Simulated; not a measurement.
**Fe: response to strain**

Fe is deformed so: equal xx and yy strain of -3 %. What stress and forces result, by LAPW, PAW and all-electron datasets made for the crystal?

Program: an electronic-structure code. Level of theory: DFT LDA, scalar-relativistic. These are calculated values, not measurements.

### Step 1. Starting point

Symmetry: Fmmm, No. 69, orthorhombic system. The conventional cell has a = 2.997 Å, b = 3.883 Å, c = 3.930 Å, α = 90.00°, β = 90.00°, γ = 90.00°. Around Fe (site symmetry mmm) lie 12 Fe at 2.45 to 2.76 Å.

As a file:

```
Fe
1.0
     0.00000    1.94174    1.96511
     1.49844    0.00000    1.96511
     1.49844    1.94174    0.00000
Fe
1
Direct
  0.00000 0.00000 0.00000
```

### Step 2. After the deformation

Space group Fmmm before, Fmmm after.

### Step 3. All-electron LAPW

input.yaml

```yaml
crystal:
  lattice:
    - [0.0, 1.8834874999, 1.9651051623]
    - [1.4534865186, 0.0, 1.9651051623]
    - [1.4534865186, 1.8834874999, 0.0]
  atoms:
    - { symbol: Fe, position: [0.0, 0.0, 0.0], spin: 3.0 }
magnetization:
  spin_polarized: true
kpoints:
  mp_grid: { grid: [16, 16, 16] }
  band_path:
    path:
      - [0.0, 0.0, 0.0]
      - [0.5, 0.0, 0.5]
      - [0.5, 0.2378898075, 0.7378898075]
      - [0.5, 0.7621101925, 0.2621101925]
      - [0.5, 0.5, 0.0]
      - [0.9401364923, 0.5, 0.4401364923]
      - [0.0598635077, 0.5, 0.5598635077]
      - [0.0, 0.5, 0.5]
      - [0.0651640801, 0.5651640801, 0.5]
    npoints: 5
scf:
  occupations: { method: fermi_dirac, width: 0.05 }
hamiltonian:
  xc: lda
  pseudopotentials: { kind: all_electron, lapw: { basis_error: 0.0005 } }
output:
  forces: true
  stress: true
  eigenvalues: true
```

Run with:

```sh
$ dft run input.yaml --threads 1 --pin off --max-ram 3072MiB --backend cpu --events-out ev --progress --plain --runs-dir out
```

The program printed, shortened:

```text
LAPW: plane waves up to 9.783 Å⁻¹, error target 5.0e-4 eV per atom; small_component_spin mean_spin; Fe in spheres of 1.190 Å, 16 of its electrons in bands, Dirac shells []
[...]
Pseudopotentials: kind: all_electron
Pseudopotential: Fe, LAPW, valence charge 16, Koelling and Harmon's equation, gaussian nucleus
Functional definition: SPW92
[...]
Crystal: 1 atoms, lattice volume = 10.759 Å³
Basis set: ecut = 364.6680675433962 eV, 167 PW (Γ), FFT grids on a1−a2, a2, a3, exchange–correlation at level 2
Bands: 14, of which v1, the nominal top of the filled ones, is band 8 counted from 1 (7 counted from 0)
Symmetry: 8 space group operations
Space group: Fmmm (ITA 69), of the structure as read, at distance tolerance 2.2e-5 Å
Magnetic group: BNS 69.521 (UNI 619), of the structure as read, at distance tolerance 2.2e-5 Å
k-points: 621 of 4096
[...]
Starting moments: Σ|m| = 3 μB on 1 of 1 site
[...]
SCF iter   1: F=—  HF=-34573.597848 eV  |F-HF|=—  |Δ(HF+E_count)|=         —  Δρ=4.55e-2 (↑4.55e-2 ↓4.25e-2)  dr2=7.42e-3  dr2_m=1.87e-1  M=2.126 μB ∫|m|=2.138 μB  β_m=0.30  ethr=4.56e-5  ⟨swp⟩=3.3  Hψ=130968  notcnv=0
[...]
the basis was enlarged: its passes take 1.2 MiB over the memory plan, 2 of 2 planned eigensolver slots
[...]
SCF iter   8: F=-34573.630980 eV  HF=-34573.630980 eV  |F-HF|=5.60e-10  |Δ(HF+E_count)|=   4.32e-8  Δρ=1.59e-6 (↑1.59e-6 ↓1.01e-6)  dr2=1.38e-10  dr2_m=1.26e-10  M=2.044 μB ∫|m|=2.093 μB  ethr=8.75e-12  ⟨swp⟩=2.3  Hψ=44319  notcnv=0
[...]
NSCF: frozen V_eff on 41 k-points
SCF converged after 8 iterations
Magnetization: 2.0435 μB (9.0218 up, 6.9782 down)
Absolute magnetization: 2.0931 μB (∫|ρ↑−ρ↓|)
Spin contamination: 0.0196 ħ² per cell (⟨S²⟩ above its minimum at these occupations)
Per-site moments (μB) at R_I (Å): [(2.0662931131329945, 1.1895532831010485)]
Free energy (F): -34573.630980 eV
[...]
E sigma→0 (E₀):  -34573.626415 eV
Entropy (-TS):   -0.009129 eV (-9.129 meV/atom)
Fermi energy:    19.625220 eV
[...]
--- Forces (eV/Å), atoms counted from 1 ---
  atom   1  Fe     0.00000000     0.00000000    -0.00000000
[...]
--- Stress (GPa, compression-positive) ---
      -12.857849       0.000000       0.000000
        0.000000      -0.127695      -0.000000
        0.000000      -0.000000      -9.207120
  P = ⅓ Tr σ = -7.3976 GPa (-73.976 kbar)
--- Band table (eV; the first three rows and the last of 1242) ---
  k-point 0 ↑: bands = ["-67.7289", "-33.8695", "-33.8638", "-33.8282", "10.6390", "16.8633", "17.2516", "17.4147", "18.4233", "18.8203", "43.3593", "44.2155", "45.2544", "49.9253"]
[...]
```

Run time: 2.1 min. Hardware: 1 thread of Arm Neoverse V1, shared host; peak memory 1 GiB.

Result: pressure -7.40 GPa; no gap; spin moments Fe 2.07 μB.

### Step 4. PAW on the default files

input.yaml

```yaml
crystal:
  lattice:
    - [0.0, 1.8834874999, 1.9651051623]
    - [1.4534865186, 0.0, 1.9651051623]
    - [1.4534865186, 1.8834874999, 0.0]
  atoms:
    - { symbol: Fe, position: [0.0, 0.0, 0.0], spin: 3.0 }
magnetization:
  spin_polarized: true
kpoints:
  mp_grid: { grid: [16, 16, 16] }
scf:
  occupations: { method: fermi_dirac, width: 0.05 }
hamiltonian:
  xc: lda
  pseudopotentials: { kind: paw }
output:
  forces: true
  stress: true
  eigenvalues: true
  efg: { contact_densities: true }
  write_density: true
  write_potential: true
  elf: true
  volumetric_format: npy
```

Run with:

```sh
$ dft run input.yaml --threads 1 --pin off --max-ram 3072MiB --backend cpu --events-out ev --progress --plain --runs-dir out
```

The program printed:

```text
Engine: dft
Pseudopotentials: kind: paw
Pseudopotential: Fe, paw, valence charge 16, recommended cutoff 420 eV (normal)
[... 1 set-up line as earlier in the session ...]
  exchange = slater_x
  correlation = pw_c
Crystal: 1 atoms, lattice volume = 10.759 Å³
Basis set: ecut = 420 eV, 205 PW (Γ)
Bands: 14, of which v1, the nominal top of the filled ones, is band 8 counted from 1 (7 counted from 0)
[... 2 set-up lines as earlier in the session ...]
Magnetic group: BNS 69.521 (UNI 619), of the structure as read, at distance tolerance 2.2e-5 Å
k-points: 621 of 4096
Non-local potential: Fe, projectors of the file, l = 0: 3, l = 1: 2, l = 2: 3, l = 3: 1
PAW form: soft (Blöchl's): semilocal exchange-correlation on the pseudo side does not see the compensation charge
PAW frozen core: Fe, regenerated for the run's functional, and the local potential with it (the file was generated under x = pbe(κ = 0.804, μ = 0.2195149727645171), c = pbe(β = 0.06672455060314922))
PAW one-centre angular grid: Fe, 590 points (default); XC on 64 Gauss nodes
Initial density: superposition of atomic densities (chi_scale 0.1, normalization cell)
Starting moments: Σ|m| = 3 μB on 1 of 1 site
Initial wavefunctions: pseudopotential atomic-orbital guess
Functional: x = slater, c = lda
SCF iter   1: F=—  HF=-4420.296752 eV  |F-HF|=—  |Δ(HF+E_count)|=         —  Δρ=1.86e-1 (↑1.86e-1 ↓5.82e-2)  dr2=2.29e0  dr2_m=1.06e0  M=1.911 μB ∫|m|=1.921 μB  β_m=0.30  ethr=3.10e-3  ⟨swp⟩=5.0  Hψ=84190  notcnv=0
Mixer restart at iter 1: flushing history
preconditioner: auto → none  [metal: Δε(μ)=0.003 eV  Ē_g=14.958 eV  σ=0.050 eV  W_gap=0.02  n_scr=0 (ndim 8)  ℏωp=32.0 eV  f_vac=0.000  D(μ)=1.07/eV (n_scr^D=12)]
SCF iter   2: F=—  HF=-4419.188591 eV  |F-HF|=—  |Δ(HF+E_count)|=    1.11e0  Δρ=4.63e-2 (↑2.72e-2 ↓4.63e-2)  dr2=5.38e-2  dr2_m=1.17e-1  M=2.147 μB ∫|m|=2.176 μB  β_m=0.30  ethr=3.10e-3  ⟨swp⟩=3.7  Hψ=45259  notcnv=0  defer=1140
SCF iter   3: F=—  HF=-4419.499511 eV  |F-HF|=—  |Δ(HF+E_count)|=   3.11e-1  Δρ=3.29e-2 (↑2.91e-2 ↓3.29e-2)  dr2=1.92e-3  dr2_m=9.35e-2  M=2.090 μB ∫|m|=2.122 μB  β_m=0.57  ethr=3.36e-4  ⟨swp⟩=3.1  Hψ=37077  notcnv=0  defer=1161
SCF iter   4: F=—  HF=-4419.903299 eV  |F-HF|=—  |Δ(HF+E_count)|=   4.04e-1  Δρ=5.34e-3 (↑5.34e-3 ↓4.63e-3)  dr2=8.75e-3  dr2_m=7.85e-5  M=2.058 μB ∫|m|=2.107 μB  β_m=0.74  ethr=1.20e-5  ⟨swp⟩=3.1  Hψ=41630  notcnv=0  defer=1168
SCF iter   5: F=—  HF=-4419.913530 eV  |F-HF|=—  |Δ(HF+E_count)|=   1.02e-2  Δρ=2.01e-3 (↑1.82e-3 ↓2.01e-3)  dr2=1.10e-3  dr2_m=1.19e-5  M=2.052 μB ∫|m|=2.102 μB  β_m=0.76  ethr=1.20e-5  ⟨swp⟩=2.2  Hψ=31787  notcnv=0  defer=1173
SCF iter   6: F=—  HF=-4419.914104 eV  |F-HF|=—  |Δ(HF+E_count)|=   5.75e-4  Δρ=6.86e-4 (↑6.86e-4 ↓1.18e-4)  dr2=3.98e-5  dr2_m=1.01e-5  M=2.045 μB ∫|m|=2.095 μB  β_m=0.88  ethr=6.87e-6  ⟨swp⟩=2.2  Hψ=28293  notcnv=0  defer=1188
SCF iter   7: F=—  HF=-4419.914116 eV  |F-HF|=—  |Δ(HF+E_count)|=   1.15e-5  Δρ=2.07e-4 (↑2.07e-4 ↓4.53e-5)  dr2=3.99e-6  dr2_m=7.60e-7  M=2.046 μB ∫|m|=2.096 μB  β_m=0.84  ethr=2.49e-7  ⟨swp⟩=2.1  Hψ=22362  notcnv=0  defer=1188
SCF iter   8: F=—  HF=-4419.914115 eV  |F-HF|=—  |Δ(HF+E_count)|=   4.38e-7  Δρ=1.94e-5 (↑1.94e-5 ↓8.78e-6)  dr2=2.04e-8  dr2_m=1.14e-8  M=2.046 μB ∫|m|=2.096 μB  β_m=0.92  ethr=2.50e-8  ⟨swp⟩=2.3  Hψ=21641  notcnv=0  defer=1188
SCF iter   9: F=-4419.914115 eV  HF=-4419.914115 eV  |F-HF|=3.47e-10  |Δ(HF+E_count)|=   1.97e-9  Δρ=2.51e-6 (↑2.51e-6 ↓1.55e-6)  dr2=4.84e-10  dr2_m=1.80e-10  M=2.046 μB ∫|m|=2.096 μB  ethr=1.27e-10  ⟨swp⟩=7.9  Hψ=95679  notcnv=0
SCF 1 converged in 9 iterations: F = -4419.914115 eV  dr2 = 4.84e-10
SCF converged after 9 iterations
Magnetization: 2.0459 μB (9.0229 up, 6.9771 down)
Absolute magnetization: 2.0959 μB (∫|ρ↑−ρ↓|, with the PAW one-centre terms)
Spin contamination: 0.0196 ħ² per cell (⟨S²⟩ above its minimum at these occupations)
Per-site moments (μB) at R_I (Å): [(2.0455648432376745, 0.9813814731820891)]
Free energy (F): -4419.914115 eV
Harris-Foulkes:  -4419.914115 eV  (|F-HF|=3.47e-10)
Internal energy: -4419.904982 eV  (E = F + TS)
E sigma→0 (E₀):  -4419.909549 eV
Entropy (-TS):   -0.009133 eV (-9.133 meV/atom)
Fermi energy:    19.494220 eV
--- Per-component energies (eV) ---
  E_band       = -195.608116
  E_kinetic    = 352.852947
  E_local      = -2001.799855  (includes V_loc(G=0)·N_el)
  E_nonlocal   = 221.735855
  E_hartree    = 841.068028
  E_xc         = -117.833158
  E_vxc        = -152.513341  (∫ρ·V_xc dr)
  E_paw        = -1305.259457  (= ΣΔE_a)
  E_vpaw       = -298.021715  (= ΣTr[D̂ρ^β])
  E_aug_tail   = 0.000872  (compensation charges beyond the density's cutoff)
  E_ewald      = -2411.071751
  E_core_change = 0.401536  (= ΣΔE_core)
  E_smearing   = -0.009133  (= −TS)
  E_closure    = 0.000000  (closes the sum)
  Σ components = -4419.914115   (vs F -4419.914115, Δ=0.00e0)
--- Forces (eV/Å), atoms counted from 1 ---
  atom   1  Fe     0.00000000     0.00000000     0.00000000
  max |Σ_I F_I| component: 0.00e0 eV/Å
--- Stress (GPa, compression-positive) ---
      -12.716799       0.000000      -0.000000
        0.000000       0.012070      -0.000000
       -0.000000      -0.000000      -9.077370
  P = ⅓ Tr σ = -7.2607 GPa (-72.607 kbar)
--- PAW observables at the nuclei: V_zz in 10²¹ V/m², potentials from the cell's mean, atoms counted from 1 ---
  atom   1  Fe V_zz =    +0.840912   η = 0.3416   by run symmetry: allowed
            electrostatic potential = -3213.860280 V   contact ρ = 100007.185771 e/Å³   contact ρ_s (e/Å³): all electrons -3.289503, valence +1.981142
--- Band table (eV; the first three rows and the last of 1242) ---
  k-point 0 ↑: bands = ["-67.8765", "-34.0089", "-34.0055", "-33.9696", "10.4955", "16.7259", "17.1163", "17.2798", "18.2942", "18.6915", "43.2395", "44.0933", "45.1343", "49.7280"]
  k-point 1 ↑: bands = ["-67.8725", "-34.0231", "-34.0100", "-33.9772", "10.6621", "16.7441", "17.1115", "17.3131", "18.2628", "18.6705", "42.7370", "43.7901", "44.8278", "49.2113"]
  k-point 2 ↑: bands = ["-67.8613", "-34.0763", "-34.0215", "-33.9870", "11.1482", "16.7513", "17.0260", "17.5132", "18.1909", "18.6291", "40.8374", "43.1615", "44.5020", "48.4212"]
  k-point 620 ↓: bands = ["-65.4404", "-32.2204", "-31.8867", "-31.7346", "15.3394", "16.9299", "20.1659", "21.1403", "21.3244", "22.0060", "28.5981", "37.7375", "39.7937", "43.7986"]
```

Wall time 25 s (1 thread of Arm Neoverse V1, shared host); peak memory 0.47 GiB.

Result: pressure -7.26 GPa; no gap; spin moments Fe 2.05 μB; Vzz Fe 0.84 (η = 0.34) (10²¹ V/m²).

The fields are shown in the conventional cell of this run's space group, carried over from its grid by interpolation.

Density in a lattice plane of the grid's cell (edges 2.91 and 3.93 Å, at 0.000 of the third edge), which holds Fe.

Values in e/Å³, 12 rows by 8 columns:
```
17.82  8.08  1.06  0.31  0.25  0.32  1.07  8.10
 3.35  1.76  0.50  0.31  0.28  0.31  0.50  1.75
 0.45  0.42  0.37  0.42  0.45  0.42  0.38  0.42
 0.28  0.31  0.50  1.76  3.35  1.75  0.50  0.31
 0.25  0.31  1.06  8.08 17.82  8.10  1.07  0.32
 0.25  0.33  1.69 14.95 35.53 14.95  1.69  0.33
 0.25  0.32  1.07  8.10 17.82  8.08  1.06  0.31
 0.28  0.31  0.50  1.75  3.35  1.76  0.50  0.31
 0.45  0.42  0.38  0.42  0.45  0.42  0.37  0.42
 3.35  1.75  0.50  0.31  0.28  0.31  0.50  1.76
17.82  8.10  1.07  0.32  0.25  0.31  1.06  8.08
35.53 14.95  1.69  0.33  0.25  0.33  1.69 14.95
```
Columns run along the first of these edges and rows up along the second, over one cell in 8 and 12 even steps from the bottom left corner. Atoms in the plane (fractional): Fe at (0.00, 0.00), Fe at (0.50, 0.50).

ELF in the same plane.

Ten even steps from '0' (0.15) to '9' (0.89):
```
987420001210002478
765310012221001356
432100012221000123
110001111111110001
000011000000011000
111110001110001111
221000123432100012
221001356765310012
210002478987420001
210002579997520001
210002478987420001
221001356765310012
221000123432100012
111110001110001111
000011000000011000
110001111111110001
432100012221000123
765310012221001356
987420001210002478
997520001210002579
```
Columns run along the first of these edges and rows up along the second, over one cell in 18 and 20 even steps from the bottom left corner. Atoms in the plane (fractional): Fe at (0.00, 0.00), Fe at (0.50, 0.50).

Both are smooth fields of the valence electrons: close to the nuclei they are not physical.

Spin density (up less down) in a lattice plane of the grid's cell (edges 2.91 and 3.93 Å, at 0.000 of the third edge), which holds Fe.

Ten even steps from ' ' (-0.02 e/Å³) to '@' (5.54 e/Å³):
```
##++--::..                  ..::--**
--::..                          ..::
..                                  
                                    
                                    
                                    
                  ..                
              ..::--::..            
          ..::--++##**--::..        
          ..::++%%@@%%++::..        
          ..::--**##++--::..        
              ..::--::..            
                  ..                
                                    
                                    
                                    
..                                  
--::..                          ..::
##**--::..                  ..::--++
@@%%++::..                  ..::++%%
```
Columns run along the first of these edges and rows up along the second, over one cell in 18 and 20 even steps from the bottom left corner. Atoms in the plane (fractional): Fe at (0.00, 0.00), Fe at (0.50, 0.50).

(Part 1 of 2 ends here.)
